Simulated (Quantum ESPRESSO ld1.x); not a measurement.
# Excited configurations of Cr⁺

Aim: excitation energies and quantum defects of the outer electron of Cr⁺, by total-energy differences.

Program: Quantum ESPRESSO ld1.x 7.5. Level of theory: non-relativistic Kohn-Sham, PBE, spin-unpolarised, spherical densities, point nucleus. These are calculated values, not measurements, unless marked.

## (1) The system

- element: chromium (Z = 24)
- charge: +1
- electrons: 23
- configuration: [Ar] 3d5

The outer shells:

Cr⁺
```
[Ar] core
3d [↑ ][↑ ][↑ ][↑ ][↑ ]
```

## (2) Ground configuration: [Ar] 3d5

File ld1.in:

```fortran
 &input
    atom='Cr',
    iswitch=1,
    rel=0,
    dft='PBE',
    config='[Ar] 3d5',
    dx=0.01,
    rmax=200,
    verbosity='high',
    prefix='ld1',
    max_out_wfc=37,
    file_charge='ld1.rho',
 /
```

## (3) The ion: [Ar] 3d4

ld1.in, as its differences from that of step 2:

```diff
@@ -5,3 +5,3 @@
     dft='PBE',
-    config='[Ar] 3d5',
+    config='[Ar] 3d4',
     dx=0.01,
```

## (4) Outer electron in 4d: [Ar] 3d4 4d1

ld1.in, as its differences from that of step 3:

```diff
@@ -5,3 +5,3 @@
     dft='PBE',
-    config='[Ar] 3d4',
+    config='[Ar] 3d4 4d1',
     dx=0.01,
```

## (5) Outer electron in 5d: [Ar] 3d4 5d1

ld1.in, as its differences from that of step 4:

```diff
@@ -5,3 +5,3 @@
     dft='PBE',
-    config='[Ar] 3d4 4d1',
+    config='[Ar] 3d4 5d1',
     dx=0.01,
```

## (6) Outer electron in 5f: [Ar] 3d4 5f1

ld1.in, as its differences from that of step 5:

```diff
@@ -5,3 +5,3 @@
     dft='PBE',
-    config='[Ar] 3d4 5d1',
+    config='[Ar] 3d4 5f1',
     dx=0.01,
```

## (7) Outer electron in 6s: [Ar] 3d4 6s1

ld1.in, as its differences from that of step 6:

```diff
@@ -5,3 +5,3 @@
     dft='PBE',
-    config='[Ar] 3d4 5f1',
+    config='[Ar] 3d4 6s1',
     dx=0.01,
```

## (8) Outer electron in 6p: [Ar] 3d4 6p1

ld1.in, as its differences from that of step 7:

```diff
@@ -5,3 +5,3 @@
     dft='PBE',
-    config='[Ar] 3d4 6s1',
+    config='[Ar] 3d4 6p1',
     dx=0.01,
```

## (9) Outer electron in 6d: [Ar] 3d4 6d1

ld1.in, as its differences from that of step 8:

```diff
@@ -5,3 +5,3 @@
     dft='PBE',
-    config='[Ar] 3d4 6p1',
+    config='[Ar] 3d4 6d1',
     dx=0.01,
```

## (10) Outer electron in 6f: [Ar] 3d4 6f1

ld1.in, as its differences from that of step 9:

```diff
@@ -5,3 +5,3 @@
     dft='PBE',
-    config='[Ar] 3d4 6d1',
+    config='[Ar] 3d4 6f1',
     dx=0.01,
```

## (11) Outer electron in 7p: [Ar] 3d4 7p1

ld1.in, as its differences from that of step 10:

```diff
@@ -5,3 +5,3 @@
     dft='PBE',
-    config='[Ar] 3d4 6f1',
+    config='[Ar] 3d4 7p1',
     dx=0.01,
```

## (12) Outer electron in 7d: [Ar] 3d4 7d1

ld1.in, as its differences from that of step 11:

```diff
@@ -5,3 +5,3 @@
     dft='PBE',
-    config='[Ar] 3d4 7p1',
+    config='[Ar] 3d4 7d1',
     dx=0.01,
```

Q: Predict the outcome of this session. Wanted: for each run, outer orbital; excitation; binding; n*; quantum defect; <r>.

As calculated:

```tsv
outer orbital	excitation (eV)	binding (eV)	n*	quantum defect	<r> (bohr)
4d	10.437	5.717	3.085	0.915	5.799
5d	12.714	3.440	3.977	1.023	10.87
5f	13.814	2.340	4.823	0.177	15.01
6s	12.479	3.674	3.849	2.151	11.50
6p	13.037	3.116	4.179	1.821	13.14
6d	13.878	2.275	4.891	1.109	17.30
6f	14.484	1.669	5.710	0.290	22.58
7p	14.070	2.084	5.111	1.889	19.99
7d	14.541	1.612	5.810	1.190	25.15
```

Binding is E(ion) − E, and n* = 2/√(2·binding) in atomic units. The Δ-SCF energy to the ion that was run is 16.154 eV (NIST's first ionisation energy, to the ion's ground state: 16.486 eV, measured). Mean quantum defects: d 1.06, f 0.23, s 2.15, p 1.86. They fall with l, since high-l orbitals stay out of the core. Self-interaction in the functional shifts them, so they are the method's values and not measured ones. Spin polarisation and multiplet splitting are left out, so open shells lie too high by an amount that depends on their filling.

**Sources of the measured values.**

NIST reports: ionisation energy of Cr⁺ 16.4863 eV.

Run times: 11 timed runs behind this took 0.63 to 1 s of wall time each (median 0.85 s), on one thread (processor not recorded).
